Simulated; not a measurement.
ZrB: the effect of Hubbard term

Crystal: ZrB.

```
CELL_PARAMETERS angstrom
0.00000 2.32500 2.32500
2.32500 0.00000 2.32500
2.32500 2.32500 0.00000
ATOMIC_POSITIONS crystal
Zr 0.00000 0.00000 0.00000
B 0.50000 0.50000 0.50000
```

Alike in all runs:

| Property | Result |
| --- | --- |
| Program | unnamed code |
| Task | band structure |
| Functional | PBEsol |
| Potentials or basis | built-in PAW |
| Cutoff | 420 eV (not typed: the program's choice for these potentials) |
| k mesh | 10 × 10 × 10 |
| Occupations | fermi-dirac, width 0.05 eV |
| Spin | no spin polarisation |
| Path | [["G", "X", "W", "K", "G", "L", "U", "W", "L", "K"], ["U", "X"]] |
| Points for each segment of the path | 14 |
| Hubbard projectors | ortho-atomic (the default) |
| Double counting | fll (the default) |

```tsv
Hubbard term	pressure (GPa)
none	29.2
Zr d U = 1 eV	30.7
Zr d U = 2 eV	?
Zr d U = 3 eV	34.2
Zr d U = 4 eV	36.2
Zr d U = 5 eV	38.3
Zr d U = 6 eV	40.5
Zr d U = 8 eV	46.4
```

Task: What does the run with Hubbard term Zr d U = 2 eV give?

Result: Pressure 32.3 GPa.

Worked out: A parabola through the other rows of the pressure, of slope 1.71 GPa per eV there, gives 32.3 GPa, against the run's 32.3.

Caveats: the pressure on the cell as given is tens of GPa; the PAW data sets come from PBE, with cores solved anew for the run's functional, which leaves a small shift of forces and pressure; U without spin polarisation on a metal has little footing (some runs); the U is typed as a test and isn't derived for this compound (some runs).

Wall time of the runs with 2 atoms in the input: PBEsol band structure, 1.7 s; PBEsol+U band structure (7 runs), 1.9 to 2.4 s each. They ran on 2 threads of AMD EPYC 7R43 (Zen 3). Launch command: `dft run input.yaml --threads 2 --pin off --max-ram 5632MiB --backend cpu --events-out ev --progress --plain --runs-dir out`. The times give a sense of scale, and aren't a controlled comparison. The hosts were shared, so the times are rough. The program was a development build.
